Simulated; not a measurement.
# HBr with HBr: structure and interaction energy, part 3 of 4

Gaussian basis.

## 15. CCSD(T)/def2-TZVPPD

The inputs:

ab/in.yaml

```yaml
crystal:
  periodic: [false, false, false]
  atoms:
    - {symbol: Br, position_ang: [0.489700, -0.563325, -2.250921]}
    - {symbol: H, position_ang: [0.068143, -0.531453, -0.886439]}
    - {symbol: Br, position_ang: [-0.559392, -0.103328, 1.626155]}
    - {symbol: H, position_ang: [0.001550, 1.198205, 1.511205]}
basis:
  gaussian: {orbitals: "def2-TZVPPD.json"}
correlation: {method: ccsd_t}
```

a/in.yaml

```yaml
crystal:
  periodic: [false, false, false]
  atoms:
    - {symbol: Br, position_ang: [0.489700, -0.563325, -2.250921]}
    - {symbol: H, position_ang: [0.068143, -0.531453, -0.886439]}
basis:
  gaussian:
    orbitals: "def2-TZVPPD.json"
    ghost_atoms:
      - {symbol: Br, position_ang: [-0.559392, -0.103328, 1.626155]}
      - {symbol: H, position_ang: [0.001550, 1.198205, 1.511205]}
correlation: {method: ccsd_t}
```

b/in.yaml

```yaml
crystal:
  periodic: [false, false, false]
  atoms:
    - {symbol: Br, position_ang: [-0.559392, -0.103328, 1.626155]}
    - {symbol: H, position_ang: [0.001550, 1.198205, 1.511205]}
basis:
  gaussian:
    orbitals: "def2-TZVPPD.json"
    ghost_atoms:
      - {symbol: Br, position_ang: [0.489700, -0.563325, -2.250921]}
      - {symbol: H, position_ang: [0.068143, -0.531453, -0.886439]}
correlation: {method: ccsd_t}
```

Each run has its own folder and the same command.

Command:

```console
dft run in.yaml --threads 2 --pin off --events-out ev --progress --plain --max-ram 5222MiB
```

Log of ab, cut to the lines that bear on the results:

```text
Functional definition: HF
  name "HF"
  cite "Fock, Z. Phys. 61, 126 (1930) doi:10.1007/BF01340294"
  parent pbe
[...]
894 factors; integrals over basis functions are off by at most 1.2e-3 eV
[...]
mean field -140029.89386993 eV, -5146.0036840490 hartree, gradient 2.3e-6 eV, S^2 0.000000; 0 other end points of the search recorded, 0 dependent functions left out
18 core orbitals not correlated: weight in the atoms' cores, before any rotation towards them, 1.000 or more for the frozen orbitals, at most 0.000 for the correlated occupied ones
reference -140029.89386993 eV, -5146.0036840490 hartree; 18, 18 occupied and 112, 112 virtual orbitals, 894 factors
second order -15.88546944 eV of doubles, -0.00000000 eV of singles
cycle   1  -16.01864338 eV  change   -1.3e-1 eV  update   6.4e-2
[...]
cycle   8  -16.39157966 eV  change   -6.1e-6 eV  update   8.4e-6
perturbative correction -0.50628742 eV, -0.0186057194 hartree
Total energy: -140046.79173701 eV, -5146.6246692104 hartree
```

a printed, cut to the lines that bear on the results:

```text
Functional definition: HF
  name "HF"
  cite "Fock, Z. Phys. 61, 126 (1930) doi:10.1007/BF01340294"
  parent pbe
[...]
855 factors; integrals over basis functions are off by at most 1.2e-3 eV
[...]
mean field -70014.95767757 eV, -2573.0022368080 hartree, gradient 1.8e-6 eV, S^2 0.000000; 0 other end points of the search recorded, 0 dependent functions left out
9 core orbitals not correlated: weight in the atoms' cores, before any rotation towards them, 1.000 or more for the frozen orbitals, at most 0.000 for the correlated occupied ones
reference -70014.95767757 eV, -2573.0022368080 hartree; 9, 9 occupied and 130, 130 virtual orbitals, 855 factors
second order -7.89115143 eV of doubles, -0.00000000 eV of singles
cycle   1  -7.97342511 eV  change   -8.2e-2 eV  update   4.5e-2
[...]
cycle   7  -8.16119665 eV  change    1.1e-5 eV  update   1.8e-5
perturbative correction -0.24664225 eV, -0.0090639354 hartree
Total energy: -70023.36551647 eV, -2573.3112191886 hartree
```

Output in b, cut to the lines that bear on the results:

```text
Functional definition: HF
  name "HF"
  cite "Fock, Z. Phys. 61, 126 (1930) doi:10.1007/BF01340294"
  parent pbe
[...]
855 factors; integrals over basis functions are off by at most 1.3e-3 eV
[...]
mean field -70014.96010873 eV, -2573.0023261514 hartree, gradient 1.7e-6 eV, S^2 0.000000; 0 other end points of the search recorded, 0 dependent functions left out
9 core orbitals not correlated: weight in the atoms' cores, before any rotation towards them, 1.000 or more for the frozen orbitals, at most 0.000 for the correlated occupied ones
reference -70014.96010873 eV, -2573.0023261514 hartree; 9, 9 occupied and 130, 130 virtual orbitals, 855 factors
second order -7.89909212 eV of doubles, -0.00000000 eV of singles
cycle   1  -7.98035007 eV  change   -8.1e-2 eV  update   4.5e-2
[...]
cycle   7  -8.16750906 eV  change    1.2e-5 eV  update   1.7e-5
perturbative correction -0.24722249 eV, -0.0090852590 hartree
Total energy: -70023.37484028 eV, -2573.3115618322 hartree
```

Wall times: 37 s (ab), 12 s (a), 12 s (b) on 2 threads of Arm Neoverse V1, shared host; peak memory 0.94 GiB.

Interaction energy, ab − a − b: -51 meV.

## 16. MP2/def2-QZVPPD

ab/in.yaml: that of step 15 with these lines changed.

```diff
@@ -8,3 +8,3 @@
 basis:
-  gaussian: {orbitals: "def2-TZVPPD.json"}
-correlation: {method: ccsd_t}
+  gaussian: {orbitals: "def2-QZVPPD.json"}
+correlation: {method: mp2}
```

a/in.yaml: that of step 15 with these lines changed.

```diff
@@ -7,3 +7,3 @@
   gaussian:
-    orbitals: "def2-TZVPPD.json"
+    orbitals: "def2-QZVPPD.json"
     ghost_atoms:
@@ -11,2 +11,2 @@
       - {symbol: H, position_ang: [0.001550, 1.198205, 1.511205]}
-correlation: {method: ccsd_t}
+correlation: {method: mp2}
```

b/in.yaml: that of step 15 with these lines changed.

```diff
@@ -7,3 +7,3 @@
   gaussian:
-    orbitals: "def2-TZVPPD.json"
+    orbitals: "def2-QZVPPD.json"
     ghost_atoms:
@@ -11,2 +11,2 @@
       - {symbol: H, position_ang: [0.068143, -0.531453, -0.886439]}
-correlation: {method: ccsd_t}
+correlation: {method: mp2}
```

Each run has its own folder and the same command.

Command:

```console
dft run in.yaml --threads 2 --pin off --events-out ev --progress --plain --max-ram 5222MiB
```

Output in ab, cut to the lines that bear on the results:

```text
Functional definition: HF
  name "HF"
  cite "Fock, Z. Phys. 61, 126 (1930) doi:10.1007/BF01340294"
  parent pbe
[...]
1638 factors; integrals over basis functions are off by at most 1.4e-3 eV
[...]
mean field -140032.56701423 eV, -5146.1019202901 hartree, gradient 8.0e-6 eV, S^2 0.000000; 0 other end points of the search recorded, 0 dependent functions left out
18 core orbitals not correlated: weight in the atoms' cores, before any rotation towards them, 1.000 or more for the frozen orbitals, at most 0.000 for the correlated occupied ones
reference -140032.56701423 eV, -5146.1019202901 hartree; 18, 18 occupied and 226, 226 virtual orbitals, 1638 factors
second order -33.15781806 eV of doubles, -0.00000000 eV of singles
Total energy: -140065.72483229 eV, -5147.3204476284 hartree
```

Log of a, cut to the lines that bear on the results:

```text
Functional definition: HF
  name "HF"
  cite "Fock, Z. Phys. 61, 126 (1930) doi:10.1007/BF01340294"
  parent pbe
[...]
1634 factors; integrals over basis functions are off by at most 1.2e-3 eV
[...]
mean field -70016.29364276 eV, -2573.0513326230 hartree, gradient 8.2e-6 eV, S^2 0.000000; 0 other end points of the search recorded, 0 dependent functions left out
9 core orbitals not correlated: weight in the atoms' cores, before any rotation towards them, 1.000 or more for the frozen orbitals, at most 0.000 for the correlated occupied ones
reference -70016.29364276 eV, -2573.0513326230 hartree; 9, 9 occupied and 244, 244 virtual orbitals, 1634 factors
second order -16.52088460 eV of doubles, -0.00000000 eV of singles
Total energy: -70032.81452736 eV, -2573.6584639338 hartree
```

b printed, cut to the lines that bear on the results:

```text
Functional definition: HF
  name "HF"
  cite "Fock, Z. Phys. 61, 126 (1930) doi:10.1007/BF01340294"
  parent pbe
[...]
1634 factors; integrals over basis functions are off by at most 1.4e-3 eV
[...]
mean field -70016.29697140 eV, -2573.0514549483 hartree, gradient 8.5e-6 eV, S^2 0.000000; 0 other end points of the search recorded, 0 dependent functions left out
9 core orbitals not correlated: weight in the atoms' cores, before any rotation towards them, 1.000 or more for the frozen orbitals, at most 0.000 for the correlated occupied ones
reference -70016.29697140 eV, -2573.0514549483 hartree; 9, 9 occupied and 244, 244 virtual orbitals, 1634 factors
second order -16.52745143 eV of doubles, -0.00000000 eV of singles
Total energy: -70032.82442283 eV, -2573.6588275856 hartree
```

They took 10 s (ab), 7.5 s (a), 7 s (b) on 2 threads of Arm Neoverse V1, shared host; peak memory 0.73 GiB.

Interaction energy, ab − a − b: -86 meV.

## 17. Hartree-Fock/STO-3G

ab/in.yaml: that of step 16 with these lines changed.

```diff
@@ -8,3 +8,3 @@
 basis:
-  gaussian: {orbitals: "def2-QZVPPD.json"}
-correlation: {method: mp2}
+  gaussian: {orbitals: STO-3G}
+hamiltonian: {xc: hf}
```

a/in.yaml: that of step 16 with these lines changed.

```diff
@@ -7,3 +7,3 @@
   gaussian:
-    orbitals: "def2-QZVPPD.json"
+    orbitals: STO-3G
     ghost_atoms:
@@ -11,2 +11,2 @@
       - {symbol: H, position_ang: [0.001550, 1.198205, 1.511205]}
-correlation: {method: mp2}
+hamiltonian: {xc: hf}
```

b/in.yaml: that of step 16 with these lines changed.

```diff
@@ -7,3 +7,3 @@
   gaussian:
-    orbitals: "def2-QZVPPD.json"
+    orbitals: STO-3G
     ghost_atoms:
@@ -11,2 +11,2 @@
       - {symbol: H, position_ang: [0.068143, -0.531453, -0.886439]}
-correlation: {method: mp2}
+hamiltonian: {xc: hf}
```

Each run has its own folder and the same command.

Command:

```console
dft run in.yaml --threads 2 --pin off --events-out ev --progress --plain --max-ram 5222MiB
```

ab printed, cut to the lines that bear on the results:

```text
Functional definition: HF
  name "HF"
  cite "Fock, Z. Phys. 61, 126 (1930) doi:10.1007/BF01340294"
  parent pbe
[...]
378 factors; integrals over basis functions are off by at most 1.2e-5 eV
[...]
mean field -138518.41826541 eV, -5090.4579800976 hartree, gradient 8.5e-6 eV, S^2 0.000000; 0 other end points of the search recorded, 0 dependent functions left out
reference -138518.41826541 eV, -5090.4579800976 hartree; 36, 36 occupied and 2, 2 virtual orbitals, 378 factors
Total energy: -138518.41826541 eV, -5090.4579800976 hartree
```

Output in a, cut to the lines that bear on the results:

```text
Functional definition: HF
  name "HF"
  cite "Fock, Z. Phys. 61, 126 (1930) doi:10.1007/BF01340294"
  parent pbe
[...]
291 factors; integrals over basis functions are off by at most 8.6e-4 eV
[...]
mean field -69259.18738748 eV, -2545.2281909264 hartree, gradient 2.4e-5 eV, S^2 0.000000; 0 other end points of the search recorded, 0 dependent functions left out
reference -69259.18738748 eV, -2545.2281909264 hartree; 18, 18 occupied and 20, 20 virtual orbitals, 291 factors
Total energy: -69259.18738748 eV, -2545.2281909264 hartree
```

Log of b, cut to the lines that bear on the results:

```text
Functional definition: HF
  name "HF"
  cite "Fock, Z. Phys. 61, 126 (1930) doi:10.1007/BF01340294"
  parent pbe
[...]
291 factors; integrals over basis functions are off by at most 8.9e-4 eV
[...]
mean field -69259.25150927 eV, -2545.2305473589 hartree, gradient 2.3e-5 eV, S^2 0.000000; 0 other end points of the search recorded, 0 dependent functions left out
reference -69259.25150927 eV, -2545.2305473589 hartree; 18, 18 occupied and 20, 20 virtual orbitals, 291 factors
Total energy: -69259.25150927 eV, -2545.2305473589 hartree
```

Times: 0.15 s (ab), 0.1 s (a), 0.1 s (b) on 2 threads of Arm Neoverse V1, shared host.

E(ab) − E(a) − E(b) = +21 meV.

## 18. PBE-D4/STO-3G

The same edit goes into each in.yaml of step 17 (ab, a, b):

```diff
-hamiltonian: {xc: hf}
+hamiltonian: {xc: pbe, dispersion: d4}
```

One command serves all of them, each in its own folder.

Command:

```console
dft run in.yaml --threads 2 --pin off --events-out ev --progress --plain --max-ram 5222MiB
```

Output in ab, cut to the lines that bear on the results:

```text
Functional definition: PBE
  name "PBE"
  cite "Perdew, Burke & Ernzerhof, Phys. Rev. Lett. 77, 3865 (1996) doi:10.1103/PhysRevLett.77.3865"
  parent pbe
[...]
378 factors; integrals over basis functions are off by at most 1.2e-5 eV
[...]
mean field -138568.11850558 eV, -5092.2844302357 hartree, gradient 2.1e-6 eV, S^2 0.000000; 0 other end points of the search recorded, 0 dependent functions left out
reference -138568.11851973 eV, -5092.2844307558 hartree; 36, 36 occupied and 2, 2 virtual orbitals, 378 factors
Total energy: -138568.16348006 eV, -5092.2860830177 hartree
```

Output in a, cut to the lines that bear on the results:

```text
Functional definition: PBE
  name "PBE"
  cite "Perdew, Burke & Ernzerhof, Phys. Rev. Lett. 77, 3865 (1996) doi:10.1103/PhysRevLett.77.3865"
  parent pbe
[...]
291 factors; integrals over basis functions are off by at most 8.6e-4 eV
[...]
mean field -69283.99397330 eV, -2546.1398161409 hartree, gradient 3.0e-6 eV, S^2 0.000000; 0 other end points of the search recorded, 0 dependent functions left out
reference -69283.99398430 eV, -2546.1398165453 hartree; 18, 18 occupied and 20, 20 virtual orbitals, 291 factors
Total energy: -69284.00077244 eV, -2546.1400660047 hartree
```

b printed, cut to the lines that bear on the results:

```text
Functional definition: PBE
  name "PBE"
  cite "Perdew, Burke & Ernzerhof, Phys. Rev. Lett. 77, 3865 (1996) doi:10.1103/PhysRevLett.77.3865"
  parent pbe
[...]
291 factors; integrals over basis functions are off by at most 8.9e-4 eV
[...]
mean field -69284.04993143 eV, -2546.1418725641 hartree, gradient 2.0e-6 eV, S^2 0.000000; 0 other end points of the search recorded, 0 dependent functions left out
reference -69284.04994407 eV, -2546.1418730289 hartree; 18, 18 occupied and 20, 20 virtual orbitals, 291 factors
Total energy: -69284.05672967 eV, -2546.1421223950 hartree
```

Wall times: 0.35 s (ab), 0.3 s (a), 0.3 s (b) on 2 threads of Arm Neoverse V1, shared host.

Interaction energy, ab − a − b: -106 meV.

## 19. B3LYP-D4/6-31G

ab/in.yaml: that of step 18 with these lines changed.

```diff
@@ -8,3 +8,3 @@
 basis:
-  gaussian: {orbitals: STO-3G}
-hamiltonian: {xc: pbe, dispersion: d4}
+  gaussian: {orbitals: 6-31G}
+hamiltonian: {xc: {name: B3LYP}, dispersion: d4}
```

a/in.yaml: that of step 18 with these lines changed.

```diff
@@ -7,3 +7,3 @@
   gaussian:
-    orbitals: STO-3G
+    orbitals: 6-31G
     ghost_atoms:
@@ -11,2 +11,2 @@
       - {symbol: H, position_ang: [0.001550, 1.198205, 1.511205]}
-hamiltonian: {xc: pbe, dispersion: d4}
+hamiltonian: {xc: {name: B3LYP}, dispersion: d4}
```

b/in.yaml: that of step 18 with these lines changed.

```diff
@@ -7,3 +7,3 @@
   gaussian:
-    orbitals: STO-3G
+    orbitals: 6-31G
     ghost_atoms:
@@ -11,2 +11,2 @@
       - {symbol: H, position_ang: [0.068143, -0.531453, -0.886439]}
-hamiltonian: {xc: pbe, dispersion: d4}
+hamiltonian: {xc: {name: B3LYP}, dispersion: d4}
```

Each run has its own folder and the same command.

Command:

```console
dft run in.yaml --threads 2 --pin off --events-out ev --progress --plain --max-ram 5222MiB
```

Log of ab, cut to the lines that bear on the results:

```text
Functional definition: B3LYP
  name "B3LYP"
  cite "Stephens, Devlin, Chabalowski & Frisch, J. Phys. Chem. 98, 11623 (1994) doi:10.1021/j100096a001"
  cite "Becke, Phys. Rev. A 38, 3098 (1988) doi:10.1103/PhysRevA.38.3098"
  cite "Lee, Yang & Parr, Phys. Rev. B 37, 785 (1988) doi:10.1103/PhysRevB.37.785"
  cite "Vosko, Wilk & Nusair, Can. J. Phys. 58, 1200 (1980) doi:10.1139/p80-159"
[...]
586 factors; integrals over basis functions are off by at most 7.2e-4 eV
[...]
mean field -140106.46618255 eV, -5148.8176646352 hartree, gradient 1.4e-5 eV, S^2 0.000000; 0 other end points of the search recorded, 0 dependent functions left out
reference -140106.46639822 eV, -5148.8176725608 hartree; 36, 36 occupied and 26, 26 virtual orbitals, 586 factors
Total energy: -140106.53932912 eV, -5148.8203527218 hartree
```

Log of a, cut to the lines that bear on the results:

```text
Functional definition: B3LYP
  name "B3LYP"
  cite "Stephens, Devlin, Chabalowski & Frisch, J. Phys. Chem. 98, 11623 (1994) doi:10.1021/j100096a001"
  cite "Becke, Phys. Rev. A 38, 3098 (1988) doi:10.1103/PhysRevA.38.3098"
  cite "Lee, Yang & Parr, Phys. Rev. B 37, 785 (1988) doi:10.1103/PhysRevB.37.785"
  cite "Vosko, Wilk & Nusair, Can. J. Phys. 58, 1200 (1980) doi:10.1139/p80-159"
[...]
481 factors; integrals over basis functions are off by at most 7.7e-4 eV
[...]
mean field -70053.22140621 eV, -2574.4084028993 hartree, gradient 6.6e-5 eV, S^2 0.000000; 0 other end points of the search recorded, 0 dependent functions left out
reference -70053.22158400 eV, -2574.4084094331 hartree; 18, 18 occupied and 44, 44 virtual orbitals, 481 factors
Total energy: -70053.23272256 eV, -2574.4088187677 hartree
```

b printed, cut to the lines that bear on the results:

```text
Functional definition: B3LYP
  name "B3LYP"
  cite "Stephens, Devlin, Chabalowski & Frisch, J. Phys. Chem. 98, 11623 (1994) doi:10.1021/j100096a001"
  cite "Becke, Phys. Rev. A 38, 3098 (1988) doi:10.1103/PhysRevA.38.3098"
  cite "Lee, Yang & Parr, Phys. Rev. B 37, 785 (1988) doi:10.1103/PhysRevB.37.785"
  cite "Vosko, Wilk & Nusair, Can. J. Phys. 58, 1200 (1980) doi:10.1139/p80-159"
[...]
481 factors; integrals over basis functions are off by at most 7.6e-4 eV
[...]
mean field -70053.21403500 eV, -2574.4081320124 hartree, gradient 6.5e-5 eV, S^2 0.000000; 0 other end points of the search recorded, 0 dependent functions left out
reference -70053.21420527 eV, -2574.4081382696 hartree; 18, 18 occupied and 44, 44 virtual orbitals, 481 factors
Total energy: -70053.22533958 eV, -2574.4085474481 hartree
```

Times: 0.85 s (ab), 0.7 s (a), 0.7 s (b) on 2 threads of Arm Neoverse V1, shared host.

E(ab) − E(a) − E(b) = -81 meV.

## 20. SPW92/def2-SVP

ab/in.yaml: that of step 19 with these lines changed.

```diff
@@ -8,3 +8,3 @@
 basis:
-  gaussian: {orbitals: 6-31G}
-hamiltonian: {xc: {name: B3LYP}, dispersion: d4}
+  gaussian: {orbitals: def2-SVP}
+hamiltonian: {xc: lda}
```

a/in.yaml: that of step 19 with these lines changed.

```diff
@@ -7,3 +7,3 @@
   gaussian:
-    orbitals: 6-31G
+    orbitals: def2-SVP
     ghost_atoms:
@@ -11,2 +11,2 @@
       - {symbol: H, position_ang: [0.001550, 1.198205, 1.511205]}
-hamiltonian: {xc: {name: B3LYP}, dispersion: d4}
+hamiltonian: {xc: lda}
```

b/in.yaml: that of step 19 with these lines changed.

```diff
@@ -7,3 +7,3 @@
   gaussian:
-    orbitals: 6-31G
+    orbitals: def2-SVP
     ghost_atoms:
@@ -11,2 +11,2 @@
       - {symbol: H, position_ang: [0.068143, -0.531453, -0.886439]}
-hamiltonian: {xc: {name: B3LYP}, dispersion: d4}
+hamiltonian: {xc: lda}
```

The same command starts each run, in its folder.

Command:

```console
dft run in.yaml --threads 2 --pin off --events-out ev --progress --plain --max-ram 5222MiB
```

Output in ab, cut to the lines that bear on the results:

```text
Functional definition: SPW92
  name "SPW92"
  cite "Dirac, Proc. Camb. Phil. Soc. 26, 376 (1930) doi:10.1017/S0305004100016108"
  cite "Slater, Phys. Rev. 81, 385 (1951) doi:10.1103/PhysRev.81.385"
  cite "Perdew & Wang, Phys. Rev. B 45, 13244 (1992) doi:10.1103/PhysRevB.45.13244"
[...]
806 factors; their error is unknown
[...]
mean field -139913.70646833 eV, -5141.7338757946 hartree, gradient 2.6e-5 eV, S^2 0.000000; 0 other end points of the search recorded, 0 dependent functions left out
reference -139913.70649512 eV, -5141.7338767793 hartree; 36, 36 occupied and 38, 38 virtual orbitals, 806 factors
Total energy: -139913.70649512 eV, -5141.7338767793 hartree
```

Output in a, cut to the lines that bear on the results:

```text
Functional definition: SPW92
  name "SPW92"
  cite "Dirac, Proc. Camb. Phil. Soc. 26, 376 (1930) doi:10.1017/S0305004100016108"
  cite "Slater, Phys. Rev. 81, 385 (1951) doi:10.1103/PhysRev.81.385"
  cite "Perdew & Wang, Phys. Rev. B 45, 13244 (1992) doi:10.1103/PhysRevB.45.13244"
[...]
738 factors; their error is unknown
[...]
mean field -69956.75796108 eV, -2570.8634366760 hartree, gradient 6.9e-5 eV, S^2 0.000000; 0 other end points of the search recorded, 0 dependent functions left out
reference -69956.75798401 eV, -2570.8634375185 hartree; 18, 18 occupied and 56, 56 virtual orbitals, 738 factors
Total energy: -69956.75798401 eV, -2570.8634375185 hartree
```

Output in b, cut to the lines that bear on the results:

```text
Functional definition: SPW92
  name "SPW92"
  cite "Dirac, Proc. Camb. Phil. Soc. 26, 376 (1930) doi:10.1017/S0305004100016108"
  cite "Slater, Phys. Rev. 81, 385 (1951) doi:10.1103/PhysRev.81.385"
  cite "Perdew & Wang, Phys. Rev. B 45, 13244 (1992) doi:10.1103/PhysRevB.45.13244"
[...]
738 factors; their error is unknown
[...]
mean field -69956.77458288 eV, -2570.8640475158 hartree, gradient 3.4e-5 eV, S^2 0.000000; 0 other end points of the search recorded, 0 dependent functions left out
reference -69956.77460472 eV, -2570.8640483187 hartree; 18, 18 occupied and 56, 56 virtual orbitals, 738 factors
Total energy: -69956.77460472 eV, -2570.8640483187 hartree
```

Wall times: 0.4 s (ab), 0.35 s (a), 0.35 s (b) on 2 threads of Arm Neoverse V1, shared host.

E(ab) − E(a) − E(b) = -174 meV.

## 21. PBE-D4/def2-SVP

The same edit goes into each in.yaml of step 20 (ab, a, b):

```diff
-hamiltonian: {xc: lda}
+hamiltonian: {xc: pbe, dispersion: d4}
```

The same command starts each run, in its folder.

Command:

```console
dft run in.yaml --threads 2 --pin off --events-out ev --progress --plain --max-ram 5222MiB
```

Output in ab, cut to the lines that bear on the results:

```text
Functional definition: PBE
  name "PBE"
  cite "Perdew, Burke & Ernzerhof, Phys. Rev. Lett. 77, 3865 (1996) doi:10.1103/PhysRevLett.77.3865"
  parent pbe
[...]
806 factors; their error is unknown
[...]
mean field -140087.21927279 eV, -5148.1103537475 hartree, gradient 2.6e-5 eV, S^2 0.000000; 0 other end points of the search recorded, 0 dependent functions left out
reference -140087.21930134 eV, -5148.1103547964 hartree; 36, 36 occupied and 38, 38 virtual orbitals, 806 factors
Total energy: -140087.26426167 eV, -5148.1120070584 hartree
```

a printed, cut to the lines that bear on the results:

```text
Functional definition: PBE
  name "PBE"
  cite "Perdew, Burke & Ernzerhof, Phys. Rev. Lett. 77, 3865 (1996) doi:10.1103/PhysRevLett.77.3865"
  parent pbe
[...]
738 factors; their error is unknown
[...]
mean field -70043.55929615 eV, -2574.0533269038 hartree, gradient 3.1e-5 eV, S^2 0.000000; 0 other end points of the search recorded, 0 dependent functions left out
reference -70043.55932055 eV, -2574.0533278006 hartree; 18, 18 occupied and 56, 56 virtual orbitals, 738 factors
Total energy: -70043.56610869 eV, -2574.0535772601 hartree
```

Output in b, cut to the lines that bear on the results:

```text
Functional definition: PBE
  name "PBE"
  cite "Perdew, Burke & Ernzerhof, Phys. Rev. Lett. 77, 3865 (1996) doi:10.1103/PhysRevLett.77.3865"
  parent pbe
[...]
738 factors; their error is unknown
[...]
mean field -70043.57347684 eV, -2574.0538480346 hartree, gradient 2.4e-5 eV, S^2 0.000000; 0 other end points of the search recorded, 0 dependent functions left out
reference -70043.57350010 eV, -2574.0538488892 hartree; 18, 18 occupied and 56, 56 virtual orbitals, 738 factors
Total energy: -70043.58028569 eV, -2574.0540982553 hartree
```

Wall times: 0.65 s (ab), 0.55 s (a), 0.45 s (b) on 2 threads of Arm Neoverse V1, shared host.

Interaction energy, ab − a − b: -118 meV.

(Continued in part 4 of 4.)
